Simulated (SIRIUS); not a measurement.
Si under changes of volume

One of the cells (20.528 Å³/atom); the others are scaled copies at fixed shape and fractional positions:

```
CELL_PARAMETERS angstrom
3.85669 0.00000 0.00000
-1.92835 3.33999 0.00000
0.00000 0.00000 6.37456
ATOMIC_POSITIONS crystal
Si 0.66667 0.33333 0.93699
Si 0.33333 0.66667 0.43699
Si 0.66667 0.33333 0.56301
Si 0.33333 0.66667 0.06301
```

This isn't the form of Si at room conditions, which is diamond.

| Quantity | Value |
| --- | --- |
| Program | SIRIUS 7.12.0 |
| Functional | PBE |
| Potentials or basis | all-electron FP-LAPW |
| Cutoff | 180 eV |
| Basis | apw+lo standard |
| k mesh | 8 × 8 × 4 |
| Occupations | fermi-dirac, width 0.05 eV |
| Spin | no spin polarisation |

```csv
volume (Å³/atom),energy over the lowest point (meV/atom),gap on the mesh (eV)
18.918,?,?
19.321,18.50,0.33
19.723,7.23,0.38
20.528,0.00,0.46
20.931,3.05,0.50
21.333,9.96,0.54
```

Task: What does the run at 18.918 Å³/atom give?

Result: Energy over the lowest point 35.63 meV/atom; gap on the mesh 0.28 eV.

Worked out: A Birch-Murnaghan fit of order 3 (a polynomial in V^(-2/3)) to the other rows has its minimum at 20.44 Å³/atom with B0 = V·E''(V) = 89 GPa and B' = 4.3 at fixed shape and positions, which overstates the stiffness. It gives 35.68 meV/atom at 18.918 Å³/atom, against the run's 35.63. A straight line through the other rows of the gap, of slope 2.09 eV per unit of ln V, extrapolates to 0.29 eV, against the run's 0.28.

Energies are extrapolated to zero smearing.

A mesh can miss the band edges.

Cost: 6 timed runs behind this (PBE equation of state; inputs of 4 atoms) needed 1.7 to 2.1 min of wall time each (median 1.9 min), on one thread of Arm Neoverse V2. The hosts were shared with other jobs, which can slow a run.
